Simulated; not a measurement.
**CHGeSi (doublet): correlated methods under varied settings**

What do other methods and options give for CHGeSi (doublet) at this geometry, and how long do they take?

Computed with an electronic-structure code, Gaussian basis. Level: the settings change from run to run.

34 further runs of the same task are left out: 21 that didn't finish, 13 set aside as unsound or not needed.

## 1. The system

The geometry is a PBE0/def2-TZVP stationary point (not a proven minimum). No spin-orbit coupling is included. The filled d shell of Ge may be among the frozen orbitals whatever the setting's name suggests; the logs give the count.

4 atoms, charge 0, spin multiplicity 2.

Atoms are counted from 1 here; the program's logs count them from 0.

Bond lengths: C1–Ge2 1.786 Å, C1–Si3 1.694 Å, Ge2–H4 1.574 Å. Angles: Ge2–C1–Si3 163.7°, C1–Ge2–H4 113.2°.

## 2. CISDT/STO-3G

Contents of in.yaml:

```yaml
crystal:
  periodic: [false, false, false]
  atoms:
    - {symbol: C, position_ang: [-0.000030, 0.142670, -0.671212]}
    - {symbol: Ge, position_ang: [-0.000001, 0.412807, 1.094214]}
    - {symbol: Si, position_ang: [0.000004, 0.367660, -2.349928]}
    - {symbol: H, position_ang: [0.000028, -0.923136, 1.926926]}
basis:
  gaussian: {orbitals: STO-3G}
magnetization: {spin_polarized: false, initial_magnetization: 1}
correlation: {active_space: {ras: {orbitals: [6, 1, 6], electrons: 13, max_holes: 3, max_particles: 3}, fixed_orbitals: true}}
output: {forces: true}
```

The run is started by

```bash
$ dft run in.yaml --threads 1 --pin off --events-out ev --progress --plain --max-ram 2393MiB
```

Standard output:

```text
Functional definition: HF
  name "HF"
  cite "Fock, Z. Phys. 61, 126 (1930) doi:10.1007/BF01340294"
  parent pbe
  exchange = exact_x
  correlation = 0
350 factors; integrals over basis functions are off by at most 2.5e-5 eV
mean field evaluation 1: about -64629.1988 eV, gradient 1.6e1 eV
mean field evaluation 2: about -64629.2204 eV, gradient 1.6e1 eV
mean field evaluation 4: about -64630.4671 eV, gradient 2.1e0 eV
mean field evaluation 8: about -64630.6842 eV, gradient 1.8e-1 eV
mean field evaluation 16: about -64630.6836 eV, gradient 1.6e-1 eV
mean field evaluation 32: about -64621.1513 eV, gradient 9.3e0 eV
mean field evaluation 64: about -64630.6686 eV, gradient 1.9e-1 eV
mean field -64630.68488633 eV, -2375.1338613208 hartree, gradient 7.8e-6 eV, S^2 0.750000; 8 other end points of the search recorded, 0 dependent functions left out
reference -64630.68488633 eV, -2375.1338613208 hartree; 27, 26 occupied and 6, 7 virtual orbitals, 350 factors
state -64634.29918962 eV, -2375.2666845170 hartree
the calculation of the forces begins
Total energy: -64634.29918962 eV, -2375.2666845170 hartree
Atom 0 at    -0.000030     0.142670    -0.671212 Å, force     0.000077     0.509410     3.347049 eV/Å
Atom 1 at    -0.000001     0.412807     1.094214 Å, force    -0.000042    -1.359746    -3.311343 eV/Å
Atom 2 at     0.000004     0.367660    -2.349928 Å, force    -0.000012    -0.022931     0.591352 eV/Å
Atom 3 at     0.000028    -0.923136     1.926926 Å, force    -0.000023     0.873267    -0.627058 eV/Å
Dipole moment:     0.000004    -0.028338    -0.050155 e Å
```

Wall time 14 s (1 thread of Intel Xeon at 2.50GHz, shared host).

From the report: 42,039 determinants.

## 3. CCSD on UHF/6-31G

Contents of in.yaml:

```yaml
crystal:
  periodic: [false, false, false]
  atoms:
    - {symbol: C, position_ang: [-0.000030, 0.142670, -0.671212]}
    - {symbol: Ge, position_ang: [-0.000001, 0.412807, 1.094214]}
    - {symbol: Si, position_ang: [0.000004, 0.367660, -2.349928]}
    - {symbol: H, position_ang: [0.000028, -0.923136, 1.926926]}
basis:
  gaussian: {orbitals: 6-31G}
magnetization: {spin_polarized: true, initial_magnetization: 1}
correlation: {method: ccsd, electrons: outside_noble_gas}
```

The command is unchanged.

Standard output (excerpt; [...] marks lines left out):

```text
Functional definition: HF
  name "HF"
  cite "Fock, Z. Phys. 61, 126 (1930) doi:10.1007/BF01340294"
  parent pbe
[...]
549 factors; integrals over basis functions are off by at most 4.2e-4 eV
[...]
mean field -65367.45513966 eV, -2402.2096687301 hartree, gradient 3.2e-6 eV, S^2 1.434404; 24 other end points of the search recorded, 0 dependent functions left out
determinant -65367.45513966 eV, -2402.2096687301 hartree, with singles and doubles -65372.96626096 eV, -2402.4121987022 hartree
determinant -65367.40455548 eV, -2402.2078097958 hartree, with singles and doubles -65372.96254220 eV, -2402.4120620403 hartree
determinant -65367.38561125 eV, -2402.2071136083 hartree, with singles and doubles -65372.98018248 eV, -2402.4127103086 hartree
determinant -65367.03515215 eV, -2402.1942344735 hartree, with singles and doubles -65371.65112863 eV, -2402.3638684805 hartree
[...]
determinant -65367.45513966 eV, -2402.2096687301 hartree, with singles and doubles -65372.97691421 eV, -2402.4125902021 hartree
determinant -65367.40455548 eV, -2402.2078097958 hartree, with singles and doubles -65372.97655032 eV, -2402.4125768293 hartree
determinant -65367.38561125 eV, -2402.2071136083 hartree, with singles and doubles -65372.98015403 eV, -2402.4127092631 hartree
20 core orbitals not correlated: weight in the atoms' cores, before any rotation towards them, 0.997 or more for the frozen orbitals, at most 0.001 for the correlated occupied ones
reference -65367.38561126 eV, -2402.2071136083 hartree; 7, 6 occupied and 26, 27 virtual orbitals, 549 factors
second order -5.04161559 eV of doubles, -0.00000000 eV of singles
cycle   1  -5.59454393 eV  change   -1.2e-6 eV  update   1.9e-6
WARN: the results are in doubt because among natural orbitals full CI differs from the method by -0.145 eV
Total energy: -65372.98015518 eV, -2402.4127093055 hartree
In doubt: among natural orbitals full CI differs from the method by -0.145 eV
```

It took 1.8 min on 1 thread of Intel Xeon at 2.50GHz, shared host.

From the report: ⟨S²⟩ of the determinant 0.852 (pure doublet: 0.75); correlation -5.5945 eV; T1 0.034; largest double amplitude 0.07. The program marks this result as in doubt; its last lines say why.

## 4. CCSD on UHF/6-31G

Changes to in.yaml since step 3:

```diff
@@ -11 +11,2 @@
 correlation: {method: ccsd, electrons: outside_noble_gas}
+scf: {lower_state_search: full}
```

Launched as before.

Standard output (excerpt; [...] marks lines left out):

```text
Functional definition: HF
  name "HF"
  cite "Fock, Z. Phys. 61, 126 (1930) doi:10.1007/BF01340294"
  parent pbe
[...]
549 factors; integrals over basis functions are off by at most 4.2e-4 eV
[...]
mean field -65367.45513966 eV, -2402.2096687301 hartree, gradient 3.2e-6 eV, S^2 1.434404; 32 other end points of the search recorded, 0 dependent functions left out
determinant -65367.45513966 eV, -2402.2096687301 hartree, with singles and doubles -65372.96626096 eV, -2402.4121987022 hartree
determinant -65367.40455548 eV, -2402.2078097958 hartree, with singles and doubles -65372.96254220 eV, -2402.4120620403 hartree
determinant -65367.38561125 eV, -2402.2071136083 hartree, with singles and doubles -65372.98018248 eV, -2402.4127103086 hartree
determinant -65367.03515215 eV, -2402.1942344735 hartree, with singles and doubles -65371.65112863 eV, -2402.3638684805 hartree
[...]
determinant -65367.45513966 eV, -2402.2096687301 hartree, with singles and doubles -65372.97691421 eV, -2402.4125902021 hartree
determinant -65367.40455548 eV, -2402.2078097958 hartree, with singles and doubles -65372.97655032 eV, -2402.4125768293 hartree
determinant -65367.38561125 eV, -2402.2071136083 hartree, with singles and doubles -65372.98015403 eV, -2402.4127092631 hartree
20 core orbitals not correlated: weight in the atoms' cores, before any rotation towards them, 0.997 or more for the frozen orbitals, at most 0.001 for the correlated occupied ones
reference -65367.38561126 eV, -2402.2071136083 hartree; 7, 6 occupied and 26, 27 virtual orbitals, 549 factors
second order -5.04161559 eV of doubles, -0.00000000 eV of singles
cycle   1  -5.59454393 eV  change   -1.2e-6 eV  update   1.9e-6
WARN: the results are in doubt because among natural orbitals full CI differs from the method by -0.145 eV
Total energy: -65372.98015518 eV, -2402.4127093055 hartree
In doubt: among natural orbitals full CI differs from the method by -0.145 eV
```

Wall time 1.7 min (1 thread of Intel Xeon at 2.50GHz, shared host).

From the report: ⟨S²⟩ of the determinant 0.852 (pure doublet: 0.75); correlation -5.5945 eV; T1 0.034; largest double amplitude 0.07. Mind the lines of doubt at the end of the log.

## 5. The runs in one table

 † marks a result that the program doubts.

```csv
level,correlated,functions,energy (eV),time
CISDT/STO-3G,outside noble gas,33,-64634.2992,14 s
CCSD on UHF/6-31G †,outside noble gas,53,-65372.9802,1.8 min
CCSD on UHF/6-31G †,outside noble gas,53,-65372.9802,1.7 min
```

## 6. What came out

```
quantity                         value
    runs                             3
quickest            CISDT/STO-3G, 14 s
 slowest  CCSD on UHF/6-31G †, 1.8 min
```

**Reading.** Total energies in different bases, with other cores or another treatment of relativity can't be set against each other. CCSD on UHF/6-31G † took 8 times as long as CISDT/STO-3G; the jobs differ in more than the method.
